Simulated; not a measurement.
# C₈H₁₆O₂: one molecule under many settings, part 2 of 2

Gaussian basis; the settings change from run to run.

## Step 8: revPBE/aug-pcseg-2

Set apart from the defaults: multiplicity 3, atoms shaken by 0.03 Å.

Input file in.yaml:

```yaml
crystal:
  periodic: [false, false, false]
  atoms:
    - {symbol: C, position_ang: [-1.156773, -2.564546, -1.852231]}
    - {symbol: C, position_ang: [-1.326615, -1.169777, -1.434574]}
    - {symbol: C, position_ang: [-0.271336, -0.198899, -2.036159]}
    - {symbol: C, position_ang: [-0.477180, 1.189563, -1.627804]}
    - {symbol: C, position_ang: [-0.439474, 1.448919, -0.141927]}
    - {symbol: O, position_ang: [-1.261027, 1.981225, 0.527898]}
    - {symbol: O, position_ang: [0.715390, 0.942363, 0.437132]}
    - {symbol: C, position_ang: [0.818571, 1.114128, 1.883158]}
    - {symbol: C, position_ang: [2.394331, 1.040849, 2.085870]}
    - {symbol: C, position_ang: [0.188586, -0.087624, 2.512409]}
    - {symbol: H, position_ang: [-1.158313, -2.685132, -2.985413]}
    - {symbol: H, position_ang: [-0.167491, -3.007119, -1.585158]}
    - {symbol: H, position_ang: [-1.944073, -3.197575, -1.511381]}
    - {symbol: H, position_ang: [-1.359415, -1.064929, -0.353254]}
    - {symbol: H, position_ang: [-2.338914, -0.738842, -1.771704]}
    - {symbol: H, position_ang: [-0.292710, -0.283169, -3.142799]}
    - {symbol: H, position_ang: [0.742604, -0.564057, -1.729241]}
    - {symbol: H, position_ang: [-1.437688, 1.687959, -1.953101]}
    - {symbol: H, position_ang: [0.359050, 1.875814, -2.038945]}
    - {symbol: H, position_ang: [0.438792, 2.016342, 2.155257]}
    - {symbol: H, position_ang: [2.588682, 1.187798, 3.192399]}
    - {symbol: H, position_ang: [2.789869, 0.129095, 1.759162]}
    - {symbol: H, position_ang: [2.873711, 1.864116, 1.592240]}
    - {symbol: H, position_ang: [0.252740, -0.014840, 3.595428]}
    - {symbol: H, position_ang: [0.541490, -1.088200, 2.224878]}
    - {symbol: H, position_ang: [-0.908648, -0.068243, 2.265059]}
basis:
  gaussian: {orbitals: aug-pcseg-2}
magnetization: {spin_polarized: true, initial_magnetization: 2}
hamiltonian: {xc: {name: revPBE}}
output: {forces: true}
```

On the command line:

```console
> dft run in.yaml --threads 4 --pin off --events-out ev --progress --plain --max-ram 66560MiB --backend cuda --devices 0, --max-vram 37GiB
```

What it wrote:

```text
Functional definition: revPBE
  name "revPBE"
  cite "Zhang & Yang, Phys. Rev. Lett. 80, 890 (1998) doi:10.1103/PhysRevLett.80.890"
  cite "Perdew, Burke & Ernzerhof, Phys. Rev. Lett. 77, 3865 (1996) doi:10.1103/PhysRevLett.77.3865"
  parameter kappa = 1.245
  parameter beta = 0.06672455060314922
  exchange = pbe_x(kappa = kappa, mu = beta*pi^2/3)
  correlation = pbe_c(beta = beta)
2998 factors; their error is unknown
mean field evaluation 1: about -12613.3029 eV, gradient 8.4e1 eV
mean field evaluation 2: about -12483.9396 eV, gradient 1.6e2 eV
mean field evaluation 4: about -12639.0333 eV, gradient 4.2e1 eV
mean field evaluation 8: about -12647.2872 eV, gradient 1.3e0 eV
mean field evaluation 16: about -12647.1582 eV, gradient 3.1e-2 eV
mean field evaluation 32: about -12647.1582 eV, gradient 6.1e-5 eV
mean field evaluation 64: about -12647.1245 eV, gradient 1.3e0 eV
mean field evaluation 96: about -12646.8328 eV, gradient 1.5e0 eV
mean field -12647.15823072 eV, -464.7744924273 hartree, gradient 1.5e-5 eV, S^2 2.004423; 8 other end points of the search recorded, 0 dependent functions left out
the calculation of the forces begins
reference -12647.15841656 eV, -464.7744992565 hartree; 41, 39 occupied and 787, 789 virtual orbitals, 2998 factors
Total energy: -12647.15841656 eV, -464.7744992565 hartree
Atom 0 at    -1.156773    -2.564546    -1.852231 Å, force     1.289365    -1.467549    -2.243562 eV/Å
Atom 1 at    -1.326615    -1.169777    -1.434574 Å, force    -1.291582     2.297106    -0.782959 eV/Å
Atom 2 at    -0.271336    -0.198899    -2.036159 Å, force     0.445457    -2.130565     0.185446 eV/Å
Atom 3 at    -0.477180     1.189563    -1.627804 Å, force    -0.358368     3.315685     0.096172 eV/Å
Atom 4 at    -0.439474     1.448919    -0.141927 Å, force     4.941953    -3.923985    -5.185708 eV/Å
Atom 5 at    -1.261027     1.981225     0.527898 Å, force    -6.166266     3.974624     4.608014 eV/Å
Atom 6 at     0.715390     0.942363     0.437132 Å, force     1.052508     0.246351     0.613802 eV/Å
Atom 7 at     0.818571     1.114128     1.883158 Å, force     3.830344    -3.900124    -1.820137 eV/Å
Atom 8 at     2.394331     1.040849     2.085870 Å, force    -1.808575     1.909166     2.137573 eV/Å
Atom 9 at     0.188586    -0.087624     2.512409 Å, force    -2.118555    -0.196460     0.609391 eV/Å
Atom 10 at    -1.158313    -2.685132    -2.985413 Å, force    -0.146680     0.279979     0.885539 eV/Å
Atom 11 at    -0.167491    -3.007119    -1.585158 Å, force    -0.433241     0.208104     0.294422 eV/Å
Atom 12 at    -1.944073    -3.197575    -1.511381 Å, force    -0.710119    -0.770995     0.565617 eV/Å
Atom 13 at    -1.359415    -1.064929    -0.353254 Å, force     0.223643     0.026299     0.460458 eV/Å
Atom 14 at    -2.338914    -0.738842    -1.771704 Å, force     0.876701    -0.707591     0.304700 eV/Å
Atom 15 at    -0.292710    -0.283169    -3.142799 Å, force    -0.066556     0.098771     0.009850 eV/Å
Atom 16 at     0.742604    -0.564057    -1.729241 Å, force    -0.414157     0.336306    -0.166099 eV/Å
Atom 17 at    -1.437688     1.687959    -1.953101 Å, force     0.628789    -0.720477    -0.136369 eV/Å
Atom 18 at     0.359050     1.875814    -2.038945 Å, force    -0.386394    -0.474387    -0.108259 eV/Å
Atom 19 at     0.438792     2.016342     2.155257 Å, force    -1.273821     2.742369     1.085446 eV/Å
Atom 20 at     2.588682     1.187798     3.192399 Å, force    -0.051372    -0.333419    -0.833842 eV/Å
Atom 21 at     2.789869     0.129095     1.759162 Å, force     0.595953    -1.611643    -0.536773 eV/Å
Atom 22 at     2.873711     1.864116     1.592240 Å, force     0.367839     0.580762    -0.534716 eV/Å
Atom 23 at     0.252740    -0.014840     3.595428 Å, force     0.003996    -0.039510     0.512887 eV/Å
Atom 24 at     0.541490    -1.088200     2.224878 Å, force     0.430674     0.349250    -0.281225 eV/Å
Atom 25 at    -0.908648    -0.068243     2.265059 Å, force     0.538464    -0.088067     0.260332 eV/Å
Dipole moment:     0.132086    -0.213546     0.319961 e Å
```

Wall time 24 s (1 × H100 (card shared with other runs) with 4 threads of AMD EPYC 7R13, shared host); peak host memory 2.4 GiB.

Largest force 8.663 eV/Å, dipole 1.95 D, ⟨S²⟩ 2.004.

## Step 9: B3LYP/def2-mTZVPP

This run has atoms shaken by 0.08 Å, D4 dispersion, relativity set to none.

Input file in.yaml:

```yaml
crystal:
  periodic: [false, false, false]
  atoms:
    - {symbol: C, position_ang: [-1.186620, -2.654933, -1.891813]}
    - {symbol: C, position_ang: [-1.372050, -1.288966, -1.487381]}
    - {symbol: C, position_ang: [-0.418568, -0.185274, -2.082351]}
    - {symbol: C, position_ang: [-0.521258, 1.156904, -1.445965]}
    - {symbol: C, position_ang: [-0.329237, 1.433296, -0.236854]}
    - {symbol: O, position_ang: [-1.356051, 2.056951, 0.560075]}
    - {symbol: O, position_ang: [0.693804, 0.892967, 0.367134]}
    - {symbol: C, position_ang: [0.663111, 1.189083, 1.806643]}
    - {symbol: C, position_ang: [2.290519, 1.148951, 1.949275]}
    - {symbol: C, position_ang: [0.233352, -0.171358, 2.370594]}
    - {symbol: H, position_ang: [-1.173495, -2.591571, -2.916439]}
    - {symbol: H, position_ang: [-0.382637, -2.883838, -1.542314]}
    - {symbol: H, position_ang: [-1.920297, -3.279697, -1.437104]}
    - {symbol: H, position_ang: [-1.321657, -1.070027, -0.386567]}
    - {symbol: H, position_ang: [-2.398022, -0.706773, -1.935666]}
    - {symbol: H, position_ang: [-0.282173, -0.350575, -3.150894]}
    - {symbol: H, position_ang: [0.893862, -0.586261, -1.610868]}
    - {symbol: H, position_ang: [-1.437305, 1.770536, -1.962958]}
    - {symbol: H, position_ang: [0.249323, 1.827532, -2.004540]}
    - {symbol: H, position_ang: [0.387002, 1.944738, 2.187978]}
    - {symbol: H, position_ang: [2.540079, 1.286712, 3.151100]}
    - {symbol: H, position_ang: [2.808423, 0.046261, 1.724693]}
    - {symbol: H, position_ang: [2.857441, 2.006598, 1.465540]}
    - {symbol: H, position_ang: [0.232734, 0.059729, 3.582390]}
    - {symbol: H, position_ang: [0.430067, -1.073300, 2.156253]}
    - {symbol: H, position_ang: [-0.986447, -0.105886, 2.478433]}
basis:
  gaussian: {orbitals: def2-mTZVPP}
hamiltonian: {xc: {name: B3LYP}, dispersion: d4, pseudopotentials: {relativity: none}}
output: {forces: true}
```

Same command.

What it wrote:

```text
Functional definition: B3LYP
  name "B3LYP"
  cite "Stephens, Devlin, Chabalowski & Frisch, J. Phys. Chem. 98, 11623 (1994) doi:10.1021/j100096a001"
  cite "Becke, Phys. Rev. A 38, 3098 (1988) doi:10.1103/PhysRevA.38.3098"
  cite "Lee, Yang & Parr, Phys. Rev. B 37, 785 (1988) doi:10.1103/PhysRevB.37.785"
  cite "Vosko, Wilk & Nusair, Can. J. Phys. 58, 1200 (1980) doi:10.1139/p80-159"
  parameter a0 = 0.2
  parameter ax = 0.72
  parameter ac = 0.81
  exchange = (1 - a0 - ax)*slater_x + ax*b88_x + a0*exact_x
  correlation = (1 - ac)*vwn_rpa_c + ac*lyp_c
2600 factors; integrals over basis functions are off by at most 1.3e-3 eV
mean field evaluation 1: about -12622.9847 eV, gradient 1.0e2 eV
mean field evaluation 2: about -12594.8797 eV, gradient 1.5e2 eV
mean field evaluation 4: about -12645.9000 eV, gradient 1.2e1 eV
mean field evaluation 8: about -12646.5939 eV, gradient 2.1e0 eV
mean field evaluation 16: about -12646.6021 eV, gradient 1.2e-3 eV
mean field -12646.60208971 eV, -464.7540546221 hartree, gradient 3.2e-5 eV, S^2 0.000000; 0 other end points of the search recorded, 0 dependent functions left out
the calculation of the forces begins
reference -12646.60245361 eV, -464.7540679951 hartree; 40, 40 occupied and 240, 240 virtual orbitals, 2600 factors
Total energy: -12647.56953042 eV, -464.7896074123 hartree
Atom 0 at    -1.186620    -2.654933    -1.891813 Å, force    -7.921278     2.364842    -1.979855 eV/Å
Atom 1 at    -1.372050    -1.288966    -1.487381 Å, force    -2.694701     6.999799     0.307688 eV/Å
Atom 2 at    -0.418568    -0.185274    -2.082351 Å, force     4.743629    -4.410885     2.651717 eV/Å
Atom 3 at    -0.521258     1.156904    -1.445965 Å, force    -2.850643     2.110452   -15.905241 eV/Å
Atom 4 at    -0.329237     1.433296    -0.236854 Å, force    -5.373842     3.854657    15.220539 eV/Å
Atom 5 at    -1.356051     2.056951     0.560075 Å, force     5.616156    -2.619833    -4.095072 eV/Å
Atom 6 at     0.693804     0.892967     0.367134 Å, force    -1.175837     2.156736    -0.047022 eV/Å
Atom 7 at     0.663111     1.189083     1.806643 Å, force     9.888770   -14.773808    -5.314612 eV/Å
Atom 8 at     2.290519     1.148951     1.949275 Å, force     1.596773    -0.797025     3.537274 eV/Å
Atom 9 at     0.233352    -0.171358     2.370594 Å, force    -7.372844     9.783686     7.396473 eV/Å
Atom 10 at    -1.173495    -2.591571    -2.916439 Å, force    -0.109912    -1.021808    -2.653134 eV/Å
Atom 11 at    -0.382637    -2.883838    -1.542314 Å, force     9.753338    -3.318168     3.633273 eV/Å
Atom 12 at    -1.920297    -3.279697    -1.437104 Å, force    -0.857319    -0.677022    -0.228826 eV/Å
Atom 13 at    -1.321657    -1.070027    -0.386567 Å, force    -0.543104    -0.614811    -0.789756 eV/Å
Atom 14 at    -2.398022    -0.706773    -1.935666 Å, force     1.773390    -2.172013     1.568315 eV/Å
Atom 15 at    -0.282173    -0.350575    -3.150894 Å, force    -0.264989     1.001923    -0.041727 eV/Å
Atom 16 at     0.893862    -0.586261    -1.610868 Å, force    -3.185591     0.796865    -1.436424 eV/Å
Atom 17 at    -1.437305     1.770536    -1.962958 Å, force     1.371824    -1.603133     1.848726 eV/Å
Atom 18 at     0.249323     1.827532    -2.004540 Å, force    -0.404954    -1.015834     0.566008 eV/Å
Atom 19 at     0.387002     1.944738     2.187978 Å, force    -4.860284    10.245108     4.223854 eV/Å
Atom 20 at     2.540079     1.286712     3.151100 Å, force    -0.600128    -0.270172    -2.829284 eV/Å
Atom 21 at     2.808423     0.046261     1.724693 Å, force    -1.605460     3.036138     0.132038 eV/Å
Atom 22 at     2.857441     2.006598     1.465540 Å, force    -0.868445    -1.181833     0.168638 eV/Å
Atom 23 at     0.232734     0.059729     3.582390 Å, force     0.960841    -1.181435    -2.522585 eV/Å
Atom 24 at     0.430067    -1.073300     2.156253 Å, force     2.574283    -6.264609    -2.231088 eV/Å
Atom 25 at    -0.986447    -0.105886     2.478433 Å, force     2.410327    -0.427820    -1.179915 eV/Å
Dipole moment:     0.409098    -0.358031    -0.254487 e Å
```

Run time: 5.5 s. Hardware: 1 × H100 (card shared with other runs) with 4 threads of AMD EPYC 7R13, shared host.

Largest force 18.555 eV/Å, dipole 2.88 D.

## Step 10: r2SCAN50/x2c-TZVPPall

This run has charge +1, multiplicity 2, a grid of angular degree 11, D3(BJ) dispersion.

Input file in.yaml:

```yaml
crystal:
  periodic: [false, false, false]
  atoms:
    - {symbol: C, position_ang: [-1.154504, -2.568905, -1.894464]}
    - {symbol: C, position_ang: [-1.347703, -1.126047, -1.463567]}
    - {symbol: C, position_ang: [-0.278233, -0.200923, -2.021277]}
    - {symbol: C, position_ang: [-0.464816, 1.254171, -1.604788]}
    - {symbol: C, position_ang: [-0.426164, 1.455056, -0.113987]}
    - {symbol: O, position_ang: [-1.290486, 1.984142, 0.534040]}
    - {symbol: O, position_ang: [0.708562, 0.971594, 0.408930]}
    - {symbol: C, position_ang: [0.869568, 1.070081, 1.838092]}
    - {symbol: C, position_ang: [2.356802, 1.070916, 2.096210]}
    - {symbol: C, position_ang: [0.148530, -0.078703, 2.507964]}
    - {symbol: H, position_ang: [-1.183230, -2.662654, -2.983799]}
    - {symbol: H, position_ang: [-0.188092, -2.953860, -1.556961]}
    - {symbol: H, position_ang: [-1.931979, -3.217504, -1.484999]}
    - {symbol: H, position_ang: [-1.345423, -1.068233, -0.369131]}
    - {symbol: H, position_ang: [-2.334829, -0.771382, -1.780926]}
    - {symbol: H, position_ang: [-0.285335, -0.253011, -3.115247]}
    - {symbol: H, position_ang: [0.709136, -0.544534, -1.699032]}
    - {symbol: H, position_ang: [-1.422898, 1.643734, -1.951936]}
    - {symbol: H, position_ang: [0.327748, 1.868972, -2.043033]}
    - {symbol: H, position_ang: [0.422915, 2.015975, 2.154027]}
    - {symbol: H, position_ang: [2.549766, 1.168805, 3.166438]}
    - {symbol: H, position_ang: [2.809685, 0.138982, 1.749511]}
    - {symbol: H, position_ang: [2.840764, 1.902584, 1.581542]}
    - {symbol: H, position_ang: [0.279733, -0.022848, 3.590895]}
    - {symbol: H, position_ang: [0.550327, -1.034700, 2.162597]}
    - {symbol: H, position_ang: [-0.919851, -0.041730, 2.292913]}
basis:
  gaussian: {orbitals: x2c-TZVPPall, final_grid: {core_spheres: 5, valence_spheres: 4, degree: 11}}
total_charge: 1
magnetization: {spin_polarized: true, initial_magnetization: 1}
hamiltonian: {xc: {name: r2SCAN50}, dispersion: d3bj}
```

Same command.

What it wrote:

```text
Warning: the engine holds no damping parameters fitted to this dispersion correction and functional, so the run takes those fitted to r2scan50 beside the three-body term, which d3bj leaves out (hamiltonian.dispersion, under Limitations)
Functional definition: r2SCAN50
  name "r2SCAN50"
  cite "Bursch, Neugebauer, Ehlert & Grimme, J. Chem. Phys. 156, 134105 (2022) doi:10.1063/5.0086040"
  cite "Furness, Kaplan, Ning, Perdew & Sun, J. Phys. Chem. Lett. 11, 8208 (2020) doi:10.1021/acs.jpclett.0c02405"
  cite "Furness, Kaplan, Ning, Perdew & Sun, J. Phys. Chem. Lett. 11, 9248 (2020) doi:10.1021/acs.jpclett.0c03077"
  parent r2scan
  parameter a = 0.5
  parameter k0 = 0.174
  parameter k1 = 0.065
  parameter a1 = 4.9479
  exchange = (1 - a)*r2scan_x(k0 = k0, k1 = k1, a1 = a1) + a*exact_x
  correlation = r2scan_c
3066 factors; their error is unknown
mean field evaluation 1: about -12627.4180 eV, gradient 5.9e1 eV
mean field evaluation 2: about -12630.6878 eV, gradient 5.6e1 eV
mean field evaluation 4: about -12642.8778 eV, gradient 1.1e1 eV
mean field evaluation 8: about -12643.7366 eV, gradient 6.7e-1 eV
mean field evaluation 16: about -12643.7461 eV, gradient 5.0e-2 eV
mean field evaluation 32: about -12643.7462 eV, gradient 9.3e-5 eV
mean field -12643.74616718 eV, -464.6491014051 hartree, gradient 3.7e-5 eV, S^2 0.761104; 2 other end points of the search recorded, 0 dependent functions left out
reference -12643.74617285 eV, -464.6491016132 hartree; 40, 39 occupied and 494, 495 virtual orbitals, 3066 factors
Total energy: -12643.98364206 eV, -464.6578284456 hartree
Relativity: scalar
```

Wall time 9 s (1 × H100 (card shared with other runs) with 4 threads of AMD EPYC 7R13, shared host).

⟨S²⟩ 0.761.

## Step 11: All runs side by side

| level | charge | multiplicity | geometry | functions | energy (eV) | time |
| --- | --- | --- | --- | --- | --- | --- |
| B3LYP5/cc-pVTZ-DK | 1 | 2 | shaken | 524 | -12638.281 | 9 s |
| r2SCAN50/6-31G | 0 | 1 | relaxed | 122 | -12638.406 | 3.9 s |
| BLYP/STO-3G | 0 | 1 | relaxed | 66 | -12485.870 | 1.6 s |
| PBE-QIDH/def2-TZVPD | 0 | 1 | relaxed | 520 | -12646.063 | 13 s |
| revPBE/cc-pVTZ | 0 | 1 | relaxed | 524 | -12652.560 | 3.6 s |
| PBE/x2c-TZVPPall | 0 | 1 | relaxed | 534 | -12647.735 | 6.5 s |
| revPBE/aug-pcseg-2 | 0 | 3 | shaken | 828 | -12647.158 | 24 s |
| B3LYP/def2-mTZVPP | 0 | 1 | shaken | 280 | -12647.570 | 5.5 s |
| r2SCAN50/x2c-TZVPPall | 1 | 2 | relaxed | 534 | -12643.984 | 9 s |

## Step 12: What came out

The summary covers parts 1 to 2.

| quantity | value |
| --- | --- |
| runs | 9 |
| quickest | BLYP/STO-3G, 1.6 s |
| slowest | revPBE/aug-pcseg-2, 24 s |
| spread of total energies, same state and geometry | 166.7 eV |
| dipole, same state and geometry | 1.44 to 2.01 D |

**Reading.** revPBE/aug-pcseg-2 took 15 times as long as BLYP/STO-3G. The jobs differ in tasks and options as well as level. Total energies at one charge and spin differ by 167 eV between levels, so only differences within one level mean anything. At the PBE0-D4/def2-TZVP geometry and in the same state, runs without warnings or point charges leave forces up to 6.80 eV/Å (BLYP/STO-3G), against 18.6 eV/Å where the atoms were moved.
